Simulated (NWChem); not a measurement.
# doublet CH2ClI+: levels of theory compared

We compute a comparison of 3 runs (U-wB97X/def2-SVPD, UB2PLYP/def2-SVPD, UCAM-B3LYP/def2-SVPD) of doublet CH2ClI+. 

Program for the calculation: NWChem 7.3.0.

**Experimental background.**

Chloroiodomethane has been studied in the gas phase by photoionisation. Mass-analysed threshold ionisation in earlier work gave an adiabatic ionisation energy of 9.7506 ± 0.0006 eV [1]. The onset of the parent-ion yield, measured with synchrotron radiation on an effusive beam at 298 K, is 9.71 ± 0.01 eV [1]. The source regards the two as consistent [1], though they differ by 0.04 eV, more than the stated uncertainties. The electron is removed from the iodine nonbonding orbitals, leaving the cation in its ground state [1].

Photoionisation efficiency curves from the same beam experiment gave appearance energies for the fragment ions. Loss of iodine, forming CH₂Cl⁺, begins at 10.79 ± 0.01 eV, and loss of chlorine, forming CH₂I⁺, at 11.66 ± 0.03 eV [1]. The source attributes the former to direct breaking of the C–I bond [1]. Spin–orbit coupling in the free iodine atom lowers this threshold by roughly 0.3 eV relative to a calculation that omits it.

I⁺ appears at 13.15 ± 0.19 eV and ICl⁺ at 15.01 ± 0.02 eV [1]. Both lie above the adiabatic thresholds calculated for barrierless dissociation, ICl⁺ by much the more [1], and they are upper limits to the reaction energies.

For the electronic ground state, earlier experimental work gave a C–Cl length of 1.774 Å, a C–I length of 2.137 Å and a Cl–C–I angle of 112.5° [1].

Sources

[1] "VUV Photofragmentation of Chloroiodomethane: The Iso-CH2I–Cl and Iso-CH2Cl–I Radical Cation Formation" (2020, doi:10.1021/acs.jpca.0c05754)

The runs below aren't set against these values.

### 1 The molecule

CH2ClI+: 5 atoms, total charge +1, spin state doublet. SMILES of the parent species: `ClCI`. The shape is that of a PBE0-D4/def2-TZVP optimisation. That shape belongs to the parent species and isn't relaxed for this state.

Bond lengths: Cl1–C2 1.754 Å, C2–I3 2.135 Å, C2–H4 1.085 Å, C2–H5 1.085 Å. Angles: Cl1–C2–I3 113.9°, Cl1–C2–H4 109.1°, Cl1–C2–H5 109.1°, I3–C2–H4 106.6°, I3–C2–H5 106.6°, H4–C2–H5 111.6°.

### 2 A single-point energy at U-wB97X/def2-SVPD (core potential) (run 1)

ch2cli.nw

```
start ch2cli
title "CH2ClI"
memory 2200 mb
charge 1

geometry units atomic noautosym nocenter noautoz
Cl -2.80068750  0.36615333  1.64037676
C  -0.11457409  0.19301663 -0.29307762
I   2.93638873 -1.89048202  1.32823180
H   0.58727019  2.08822296 -0.63462672
H  -0.60835953 -0.75691090 -2.04090421
end

basis spherical bse
* library def2-SVPD
end

ecp bse
I library def2-SVPD
end

dft
xc wb97x
mult 2
grid fine
convergence energy 1e-08
iterations 100
mulliken
print medium
end

task dft energy
```

On the command line:

```bash
$ nwchem ch2cli.nw > ch2cli.out
```

The log of the run:

```text
[...]
          Wavefunction type:  spin polarized.
          No. of atoms     :     5
          No. of electrons :    49
[...]
          Charge           :     1
          Spin multiplicity:     2
[...]
          AO basis - number of functions:    98
[...]
              XC Information
              --------------
                       wb97x  Method XC Functional
                     Hartree-Fock (Exact) Exchange  1.000
                         wb97x Exchange Functional  1.000
                      wb97x Correlation Functional  1.000
[...]
 d= 0,ls=0.0,diis     1   -796.5792650447 -9.57D+02  7.27D-03  3.31D-01     5.6
[...]
 d= 0,ls=0.0,diis    14   -796.7008242166 -3.89D-10  1.26D-07  3.68D-11    81.1
[...]
         Total DFT energy =     -796.700824216620
      One electron energy =    -1512.708700181358
           Coulomb energy =      611.769520566600
    Exchange-Corr. energy =      -56.352993676046
 Nuclear repulsion energy =      160.591349074184
[...]
      Total Density - Mulliken Population Analysis
     ---------------------------------------------
    Atom       Charge   Shell Charges
 -----------   ------   -------------------------------------------------------
    1 Cl  17    17.14   2.00  1.98  1.29  0.65  0.01  5.93  2.16  2.91  0.15  0.04  0.03
    2 C    6     6.17   1.99  0.95  0.04 -0.01  1.98  1.10  0.04  0.10
    3 I   25    24.09   0.22  1.83  1.41  0.47 -0.02  3.10  2.95  2.50  1.59 -0.00  9.81  0.24 -0.01
    4 H    1     0.80   0.71  0.04  0.02  0.02
    5 H    1     0.80   0.71  0.04  0.02  0.02
[...]
      <S2> =      0.7528 (Exact =     0.7500)
[...]
```

Run time: 82 s. Hardware: 1 thread of Intel Xeon 6975P-C (Granite Rapids), shared host; peak memory 0.12 GiB.

### 3 The energy at UB2PLYP/def2-SVPD (core potential) (run 2)

ch2cli.nw

```
echo
start ch2cli
memory 2200 mb
charge 1

geometry units angstroms noautosym nocenter noautoz
  Cl    -1.482060     0.193760     0.868050
  C     -0.060630     0.102140    -0.155090
  I      1.553870    -1.000400     0.702870
  H      0.310770     1.105040    -0.335830
  H     -0.321930    -0.400540    -1.080000
end

basis "ao basis" spherical bse
  * library def2-SVPD
end

ecp bse
  I library def2-SVPD
end

dft
  xc hfexch 0.53 becke88 0.47 lyp 0.73 mp2 0.27
  dftmp2 semidirect
  mult 2
  grid fine
  convergence energy 1e-08
  maxiter 100
  mulliken
end

mp2
  freeze core 10
end

task dft energy
```

On the command line:

```bash
$ nwchem ch2cli.nw > ch2cli.out
```

The log of the run:

```text
[...]
          Wavefunction type:  spin polarized.
          No. of atoms     :     5
          No. of electrons :    49
[...]
          Charge           :     1
          Spin multiplicity:     2
[...]
          AO basis - number of functions:    98
[...]
              XC Information
              --------------
                     Hartree-Fock (Exact) Exchange  0.530
                    Becke 1988 Exchange Functional  0.470
              Lee-Yang-Parr Correlation Functional  0.730
[...]
 d= 0,ls=0.0,diis     1   -795.9467899971 -9.57D+02  7.71D-03  2.79D-01     2.7
[...]
 d= 0,ls=0.0,diis    13   -796.0673634586 -3.01D-09  6.13D-07  2.40D-10    28.8
[...]
         Total DFT energy =     -796.067363458632
      One electron energy =    -1512.615476342075
           Coulomb energy =      611.691850157453
    Exchange-Corr. energy =      -55.735097822471
 Nuclear repulsion energy =      160.591360548461
[...]
      Total Density - Mulliken Population Analysis
     ---------------------------------------------
    Atom       Charge   Shell Charges
 -----------   ------   -------------------------------------------------------
    1 Cl  17    17.18   2.00  1.99  1.29  0.66  0.01  5.93  2.13  2.94  0.16  0.04  0.04
    2 C    6     6.10   1.99  0.96  0.03 -0.04  1.96  1.09  0.04  0.08
    3 I   25    24.10   0.22  1.83  1.41  0.48 -0.02  3.11  2.94  2.48  1.61 -0.00  9.81  0.23 -0.01
    4 H    1     0.81   0.72  0.04  0.03  0.03
    5 H    1     0.81   0.72  0.04  0.03  0.03
[...]
      <S2> =      0.7547 (Exact =     0.7500)
[...]
  Basis functions       =     98
[...]
```

Run time: 35 s. Hardware: 1 thread of Intel Xeon 6975P-C (Granite Rapids), shared host; peak memory 0.3 GiB.

### 4 A single-point energy at UCAM-B3LYP/def2-SVPD (core potential) (run 3)

job.xyz

```xyz
5

Cl    -1.482060     0.193760     0.868050
C     -0.060630     0.102140    -0.155090
I      1.553870    -1.000400     0.702870
H      0.310770     1.105040    -0.335830
H     -0.321930    -0.400540    -1.080000
```

run.py

```python
from ase.io import read
from ase.calculators.nwchem import NWChem

atoms = read('job.xyz')

calc = NWChem(
    label='job',
    theory='dft',
    memory='2200 mb',
    basis='def2-SVPD',
    basispar='spherical bse',
    charge=1,
    dft={'xc': 'xcamb88 1.00 lyp 0.81 vwn_5 0.19 hfexch 1.00', 'cam': '0.33 cam_alpha 0.19 cam_beta 0.46', 'mult': '2', 'grid': 'fine', 'convergence': 'energy 1e-08', 'direct': None, 'iterations': '100', 'mulliken': None},
    task='energy',
    **{'ecp bse': {'I library': 'def2-SVPD'}},
)
atoms.calc = calc

e = atoms.get_potential_energy()
print(f"E = {e:.6f} eV")
```

On the command line:

```bash
$ export ASE_NWCHEM_COMMAND="nwchem PREFIX.nwi > PREFIX.nwo"
$ python run.py
```

The log of the run:

```text
E = -21678.060385 eV
```

The calculator wrote job.nwi:

```
title "job"

permanent_dir job

scratch_dir job

start job

geometry units angstrom nocenter noautosym noautoz
  Cl -1.4820599999999999e+00 1.9375999999999999e-01 8.6804999999999999e-01
  C  -6.0630000000000003e-02 1.0213999999999999e-01 -1.5509000000000001e-01
  I  1.5538700000000001e+00 -1.0004000000000000e+00 7.0286999999999999e-01
  H  3.1076999999999999e-01 1.1050400000000000e+00 -3.3583000000000002e-01
  H  -3.2192999999999999e-01 -4.0054000000000001e-01 -1.0800000000000001e+00
end

charge 1

memory 2200 mb

basis spherical bse noprint
   * library def2-SVPD
end

dft
  xc xcamb88 1.00 lyp 0.81 vwn_5 0.19 hfexch 1.00
  cam 0.33 cam_alpha 0.19 cam_beta 0.46
  mult 2
  grid fine
  convergence energy 1e-08
  direct
  iterations 100
  mulliken
end
ecp bse
  I library def2-SVPD
end

task dft energy
```

job.nwo:

```text
Northwest Computational Chemistry Package (NWChem) 7.3.0
             --------------------------------------------------------

           Job information
           ---------------

    nwchem branch   = 7.3.0
    use scalapack   = T
    input           = job.nwi
    prefix          = job.
    data base       = job/job.db
    status          = startup
    nproc           =        1

           Memory information
           ------------------

[... 5 lines left out ...]
    hardfail = no
[... 39 lines left out ...]
            Nuclear Dipole moment (a.u.)
[... 84 lines left out ...]
          Convergence on density requested:  1.00D-05
[... 33 lines left out ...]
          Convergence aids based upon iterative change in
[... 31 lines left out ...]
 2-e energy   =     545.008746
[... 54 lines left out ...]
           Coulomb energy =      611.777859118871
[... 713 lines left out ...]
                     DFT Final Beta Molecular Orbital Analysis
[... 808 lines left out ...]
     Multipole analysis of the density
     ---------------------------------

     L   x y z        total         alpha         beta         nuclear
     -   - - -        -----         -----         ----         -------
     0   0 0 0      1.000000    -25.000000    -24.000000     50.000000

     1   1 0 0      1.927174    -12.975894    -10.186427     25.089495
[... 8 lines of this table left out ...]
     2   0 0 2    -29.072545    -63.712241    -60.292903     94.932598

 Task  times  cpu:       68.1s     wall:       68.1s
 Total times  cpu:       68.1s     wall:       68.1s
```

Run time: 69 s. Hardware: 1 thread of Intel Xeon 6975P-C (Granite Rapids), shared host; peak memory 0.12 GiB.

### 5 The series

| run | level | frozen core orbitals | energy (Eh) | HOMO energy (eV) | LUMO energy (eV) | ⟨S²⟩ | wall time |
| --- | --- | --- | --- | --- | --- | --- | --- |
| 1 | U-wB97X/def2-SVPD (core potential) | – | -796.700824 | -16.32 | -10.33 | 0.753 | 82 s |
| 2 | UB2PLYP/def2-SVPD (core potential) | 10 | -796.200593 | -15.07 | -10.87 | 0.755 | 35 s |
| 3 | UCAM-B3LYP/def2-SVPD (core potential) | – | -796.654032 | -15.33 | -11.21 | 0.753 | 69 s |

### 6 What came out

| quantity | value |
| --- | --- |
| run 3: total energy | -796.65403 Eh |
| run 3: HOMO energy (highest over α and β) | -15.33 eV |
| run 3: LUMO energy (lowest over α and β) | -11.21 eV |
| run 3: ⟨S²⟩ | 0.753 |

Totals of different functionals can't be ranked against each other. All runs together took 3.1 min, the longest 82 s.
